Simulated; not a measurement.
# The molybdenum atom (septet): density functionals in def2-SVPD

Aim: run the molybdenum atom (septet) with a set of functionals in one basis and compare levels, spin and time.

Program: an electronic-structure code, Gaussian basis. Level of theory: def2-SVPD, all electrons in the functionals, frozen cores in the correlation of double hybrids and RPA. These are calculated values, not measurements.

Plan: SPW92, PBE, BLYP, revPBE, r2SCAN, B97M-V, PBE0, B3LYP, r2SCANh, r2SCAN0, BHLYP, CAM-B3LYP, wB97X-V, wB97M-V, HSE06, B2PLYP, PBE-QIDH, RPA-PBE.

1 further run of the same task is left out (it didn't finish).

### 1 The atom

A free atom, in its lowest state of this spin that the program finds. No spin-orbit coupling is included. Elements past krypton take def2 core potentials.

1 atom, charge 0, spin multiplicity 7.

No dispersion term is added; B97M-V, wB97X-V, wB97M-V hold VV10 nonlocal correlation. B3LYP takes the VWN-RPA correlation. HSE06 is the plane-wave form.

### 2 SPW92 (unrestricted)

Input file in.yaml:

```yaml
crystal:
  periodic: [false, false, false]
  atoms:
    - {symbol: Mo, position_ang: [0.000000, 0.000000, 0.000000]}
basis:
  gaussian: {orbitals: def2-SVPD}
magnetization: {spin_polarized: true, initial_magnetization: 6}
hamiltonian: {xc: {name: SPW92}}
```

The run is started by

```
$ dft run in.yaml --threads 1 --pin off --events-out ev --progress --plain --max-ram 7833MiB
```

What it wrote:

```text
Functional definition: SPW92
  name "SPW92"
  cite "Dirac, Proc. Camb. Phil. Soc. 26, 376 (1930) doi:10.1017/S0305004100016108"
  cite "Slater, Phys. Rev. 81, 385 (1951) doi:10.1103/PhysRev.81.385"
  cite "Perdew & Wang, Phys. Rev. B 45, 13244 (1992) doi:10.1103/PhysRevB.45.13244"
  exchange = slater_x
  correlation = pw_c
306 factors; their error is unknown
mean field evaluation 1: about -1846.6834 eV, gradient 1.5e1 eV
mean field evaluation 2: about -1845.2794 eV, gradient 2.3e1 eV
mean field evaluation 4: about -1848.2646 eV, gradient 8.0e-2 eV
mean field evaluation 8: about -1848.2608 eV, gradient 3.7e-5 eV
mean field -1848.26076786 eV, -67.9223304228 hartree, gradient 3.5e-5 eV, S^2 12.000066; 0 other end points of the search recorded, 0 dependent functions left out
reference -1848.26079538 eV, -67.9223314340 hartree; 10, 4 occupied and 24, 30 virtual orbitals, 306 factors
Total energy: -1848.26079538 eV, -67.9223314340 hartree
```

Run time: 0.43 s. Hardware: 1 thread of Intel Xeon, shared host.

From the report: ⟨S²⟩ of the determinant 12.000 (pure septet: 12.00).

### 3 PBE (unrestricted)

in.yaml: that of step 2 with these lines changed.

```diff
@@ -7,2 +7,3 @@
 magnetization: {spin_polarized: true, initial_magnetization: 6}
-hamiltonian: {xc: {name: SPW92}}
+hamiltonian: {xc: {name: PBE}}
+output: {orbitals: {seedname: orbitals}}
```

Same command.

What it wrote:

```text
Functional definition: PBE
  name "PBE"
  cite "Perdew, Burke & Ernzerhof, Phys. Rev. Lett. 77, 3865 (1996) doi:10.1103/PhysRevLett.77.3865"
  parent pbe
  parameter kappa = 0.804
  parameter beta = 0.06672455060314922
  exchange = pbe_x(kappa = kappa, mu = beta*pi^2/3)
  correlation = pbe_c(beta = beta)
306 factors; their error is unknown
mean field evaluation 1: about -1851.4340 eV, gradient 1.6e1 eV
mean field evaluation 2: about -1850.0813 eV, gradient 2.3e1 eV
mean field evaluation 4: about -1853.1440 eV, gradient 6.4e-2 eV
mean field evaluation 8: about -1853.1402 eV, gradient 2.5e-5 eV
mean field -1853.14016409 eV, -68.1016449270 hartree, gradient 1.3e-5 eV, S^2 12.000218; 0 other end points of the search recorded, 0 dependent functions left out
reference -1853.14019907 eV, -68.1016462121 hartree; 10, 4 occupied and 24, 30 virtual orbitals, 306 factors
Total energy: -1853.14019907 eV, -68.1016462121 hartree
```

It took 0.91 s on 1 thread of Intel Xeon, shared host.

From the report: ⟨S²⟩ of the determinant 12.000 (pure septet: 12.00).

### 4 BLYP (unrestricted)

in.yaml: that of step 3 with these lines changed.

```diff
@@ -7,3 +7,2 @@
 magnetization: {spin_polarized: true, initial_magnetization: 6}
-hamiltonian: {xc: {name: PBE}}
-output: {orbitals: {seedname: orbitals}}
+hamiltonian: {xc: {name: BLYP}}
```

Launched as before.

What it wrote:

```text
Functional definition: BLYP
  name "BLYP"
  cite "Becke, Phys. Rev. A 38, 3098 (1988) doi:10.1103/PhysRevA.38.3098"
  cite "Lee, Yang & Parr, Phys. Rev. B 37, 785 (1988) doi:10.1103/PhysRevB.37.785"
  parameter beta = 0.0042
  parameter a = 0.04918
  parameter b = 0.132
  parameter c = 0.2533
  parameter d = 0.349
  exchange = b88_x(beta = beta)
  correlation = lyp_c(a = a, b = b, c = c, d = d)
306 factors; their error is unknown
mean field evaluation 1: about -1849.7779 eV, gradient 1.6e1 eV
mean field evaluation 2: about -1848.1295 eV, gradient 2.4e1 eV
mean field evaluation 4: about -1851.5762 eV, gradient 8.5e-2 eV
mean field evaluation 8: about -1851.5723 eV, gradient 6.6e-5 eV
mean field -1851.57233980 eV, -68.0440284468 hartree, gradient 4.8e-5 eV, S^2 12.000030; 0 other end points of the search recorded, 0 dependent functions left out
reference -1851.57256846 eV, -68.0440368498 hartree; 10, 4 occupied and 24, 30 virtual orbitals, 306 factors
Total energy: -1851.57256846 eV, -68.0440368498 hartree
```

Run time: 0.85 s. Hardware: 1 thread of Intel Xeon, shared host.

From the report: ⟨S²⟩ of the determinant 12.000 (pure septet: 12.00).

### 5 revPBE (unrestricted)

in.yaml: that of step 4 with these lines changed.

```diff
@@ -7,2 +7,2 @@
 magnetization: {spin_polarized: true, initial_magnetization: 6}
-hamiltonian: {xc: {name: BLYP}}
+hamiltonian: {xc: {name: revPBE}}
```

The command is unchanged.

What it wrote:

```text
Functional definition: revPBE
  name "revPBE"
  cite "Zhang & Yang, Phys. Rev. Lett. 80, 890 (1998) doi:10.1103/PhysRevLett.80.890"
  cite "Perdew, Burke & Ernzerhof, Phys. Rev. Lett. 77, 3865 (1996) doi:10.1103/PhysRevLett.77.3865"
  parameter kappa = 1.245
  parameter beta = 0.06672455060314922
  exchange = pbe_x(kappa = kappa, mu = beta*pi^2/3)
  correlation = pbe_c(beta = beta)
306 factors; their error is unknown
mean field evaluation 1: about -1852.4985 eV, gradient 1.6e1 eV
mean field evaluation 2: about -1851.2077 eV, gradient 2.3e1 eV
mean field evaluation 4: about -1854.2139 eV, gradient 6.4e-2 eV
mean field evaluation 8: about -1854.2100 eV, gradient 3.0e-5 eV
mean field -1854.21004719 eV, -68.1409624054 hartree, gradient 1.0e-5 eV, S^2 12.000283; 0 other end points of the search recorded, 0 dependent functions left out
reference -1854.21009073 eV, -68.1409640055 hartree; 10, 4 occupied and 24, 30 virtual orbitals, 306 factors
Total energy: -1854.21009073 eV, -68.1409640055 hartree
```

Run time: 0.99 s. Hardware: 1 thread of Intel Xeon, shared host.

From the report: ⟨S²⟩ of the determinant 12.000 (pure septet: 12.00).

### 6 r2SCAN (unrestricted)

in.yaml: that of step 5 with these lines changed.

```diff
@@ -7,2 +7,2 @@
 magnetization: {spin_polarized: true, initial_magnetization: 6}
-hamiltonian: {xc: {name: revPBE}}
+hamiltonian: {xc: {name: r2SCAN}}
```

The command is unchanged.

What it wrote:

```text
Functional definition: r2SCAN
  name "r2SCAN"
  cite "Furness, Kaplan, Ning, Perdew & Sun, J. Phys. Chem. Lett. 11, 8208 (2020) doi:10.1021/acs.jpclett.0c02405"
  cite "Furness, Kaplan, Ning, Perdew & Sun, J. Phys. Chem. Lett. 11, 9248 (2020) doi:10.1021/acs.jpclett.0c03077"
  parent r2scan
  parameter k0 = 0.174
  parameter k1 = 0.065
  parameter a1 = 4.9479
  exchange = r2scan_x(k0 = k0, k1 = k1, a1 = a1)
  correlation = r2scan_c
306 factors; their error is unknown
mean field evaluation 1: about -1852.4819 eV, gradient 1.5e1 eV
mean field evaluation 2: about -1852.0907 eV, gradient 1.8e1 eV
mean field evaluation 4: about -1853.9738 eV, gradient 6.7e-2 eV
mean field evaluation 8: about -1853.9697 eV, gradient 9.0e-5 eV
mean field -1853.96971938 eV, -68.1321305216 hartree, gradient 9.0e-5 eV, S^2 12.000781; 0 other end points of the search recorded, 0 dependent functions left out
reference -1853.96973707 eV, -68.1321311714 hartree; 10, 4 occupied and 24, 30 virtual orbitals, 306 factors
Total energy: -1853.96973707 eV, -68.1321311714 hartree
```

It took 1.7 s on 1 thread of Intel Xeon, shared host.

From the report: ⟨S²⟩ of the determinant 12.001 (pure septet: 12.00).

### 7 B97M-V (unrestricted)

in.yaml: that of step 6 with these lines changed.

```diff
@@ -7,2 +7,2 @@
 magnetization: {spin_polarized: true, initial_magnetization: 6}
-hamiltonian: {xc: {name: r2SCAN}}
+hamiltonian: {xc: {name: B97M-V}}
```

The command is unchanged.

What it wrote, cut to the lines that bear on the results:

```text
Functional definition: B97M-V
  name "B97M-V"
  cite "Mardirossian & Head-Gordon, J. Chem. Phys. 142, 074111 (2015) doi:10.1063/1.4907719"
  cite "Becke, J. Chem. Phys. 107, 8554 (1997) doi:10.1063/1.475007"
  cite "Vydrov & Van Voorhis, J. Chem. Phys. 133, 244103 (2010) doi:10.1063/1.3521275"
  # Of w^i u^j: cxij and so on, Table III.
[...]
  gx(w, u) = cx00 + cx01*u + cx02*u^2 + (cx10 + cx11*u)*w
  gss(w, u) = css00 + css02*u^2 + css10*w + (css32*w^3 + css42*w^4)*u^2
  gos(w, u) = cos00 + cos01*u + cos03*u^3 + cos10*w + cos32*w^3*u^2
[...]
      + integral(e_c_pw_mod_opposite_spin*gos(b97_w_opposite, b97_u_opposite)) + vv10(b, c)
306 factors; their error is unknown
[...]
mean field -1853.11150152 eV, -68.1005915969 hartree, gradient 4.5e-6 eV, S^2 12.000232; 0 other end points of the search recorded, 0 dependent functions left out
reference -1853.11154738 eV, -68.1005932822 hartree; 10, 4 occupied and 24, 30 virtual orbitals, 306 factors
Total energy: -1853.11154738 eV, -68.1005932822 hartree
```

Wall time 2.7 s (1 thread of Intel Xeon, shared host).

From the report: ⟨S²⟩ of the determinant 12.000 (pure septet: 12.00).

### 8 PBE0 (unrestricted)

in.yaml: that of step 7 with these lines changed.

```diff
@@ -7,2 +7,3 @@
 magnetization: {spin_polarized: true, initial_magnetization: 6}
-hamiltonian: {xc: {name: B97M-V}}
+hamiltonian: {xc: {name: PBE0}}
+output: {orbitals: {seedname: orbitals}}
```

The command is unchanged.

What it wrote:

```text
Functional definition: PBE0
  name "PBE0"
  cite "Adamo & Barone, J. Chem. Phys. 110, 6158 (1999) doi:10.1063/1.478522"
  cite "Perdew, Burke & Ernzerhof, Phys. Rev. Lett. 77, 3865 (1996) doi:10.1103/PhysRevLett.77.3865"
  parent pbe
  parameter a = 0.25
  parameter kappa = 0.804
  parameter beta = 0.06672455060314922
  exchange = (1 - a)*pbe_x(kappa = kappa, mu = beta*pi^2/3) + a*exact_x
  correlation = pbe_c(beta = beta)
226 factors; integrals over basis functions are off by at most 1.8e-4 eV
mean field evaluation 1: about -1851.3487 eV, gradient 1.4e1 eV
mean field evaluation 2: about -1851.5703 eV, gradient 1.4e1 eV
mean field evaluation 4: about -1852.6159 eV, gradient 1.4e-1 eV
mean field evaluation 8: about -1852.6162 eV, gradient 3.6e-3 eV
mean field -1852.61618689 eV, -68.0823891198 hartree, gradient 4.2e-6 eV, S^2 12.000488; 0 other end points of the search recorded, 0 dependent functions left out
reference -1852.61621251 eV, -68.0823900613 hartree; 10, 4 occupied and 24, 30 virtual orbitals, 226 factors
Total energy: -1852.61621251 eV, -68.0823900613 hartree
```

Wall time 0.91 s (1 thread of Intel Xeon, shared host).

From the report: ⟨S²⟩ of the determinant 12.000 (pure septet: 12.00).

### 9 B3LYP (unrestricted)

in.yaml: that of step 8 with these lines changed.

```diff
@@ -7,3 +7,2 @@
 magnetization: {spin_polarized: true, initial_magnetization: 6}
-hamiltonian: {xc: {name: PBE0}}
-output: {orbitals: {seedname: orbitals}}
+hamiltonian: {xc: {name: B3LYP}}
```

Same command.

What it wrote, cut to the lines that bear on the results:

```text
Functional definition: B3LYP
  name "B3LYP"
  cite "Stephens, Devlin, Chabalowski & Frisch, J. Phys. Chem. 98, 11623 (1994) doi:10.1021/j100096a001"
  cite "Becke, Phys. Rev. A 38, 3098 (1988) doi:10.1103/PhysRevA.38.3098"
  cite "Lee, Yang & Parr, Phys. Rev. B 37, 785 (1988) doi:10.1103/PhysRevB.37.785"
  cite "Vosko, Wilk & Nusair, Can. J. Phys. 58, 1200 (1980) doi:10.1139/p80-159"
[...]
226 factors; integrals over basis functions are off by at most 1.8e-4 eV
[...]
mean field -1853.13385294 eV, -68.1014129964 hartree, gradient 6.4e-6 eV, S^2 12.000095; 0 other end points of the search recorded, 0 dependent functions left out
reference -1853.13402344 eV, -68.1014192622 hartree; 10, 4 occupied and 24, 30 virtual orbitals, 226 factors
Total energy: -1853.13402344 eV, -68.1014192622 hartree
```

It took 0.88 s on 1 thread of Intel Xeon, shared host.

From the report: ⟨S²⟩ of the determinant 12.000 (pure septet: 12.00).

### 10 r2SCANh (unrestricted)

in.yaml: that of step 9 with these lines changed.

```diff
@@ -7,2 +7,2 @@
 magnetization: {spin_polarized: true, initial_magnetization: 6}
-hamiltonian: {xc: {name: B3LYP}}
+hamiltonian: {xc: {name: r2SCANh}}
```

The command is unchanged.

What it wrote, cut to the lines that bear on the results:

```text
Functional definition: r2SCANh
  name "r2SCANh"
  cite "Bursch, Neugebauer, Ehlert & Grimme, J. Chem. Phys. 156, 134105 (2022) doi:10.1063/5.0086040"
  cite "Furness, Kaplan, Ning, Perdew & Sun, J. Phys. Chem. Lett. 11, 8208 (2020) doi:10.1021/acs.jpclett.0c02405"
  cite "Furness, Kaplan, Ning, Perdew & Sun, J. Phys. Chem. Lett. 11, 9248 (2020) doi:10.1021/acs.jpclett.0c03077"
  parent r2scan
[...]
306 factors; their error is unknown
[...]
mean field -1853.57666239 eV, -68.1176859435 hartree, gradient 6.4e-6 eV, S^2 12.000868; 0 other end points of the search recorded, 0 dependent functions left out
reference -1853.57667827 eV, -68.1176865270 hartree; 10, 4 occupied and 24, 30 virtual orbitals, 306 factors
Total energy: -1853.57667827 eV, -68.1176865270 hartree
```

Run time: 1.4 s. Hardware: 1 thread of Intel Xeon, shared host.

From the report: ⟨S²⟩ of the determinant 12.001 (pure septet: 12.00).

(Continued in part 2 of 2.)
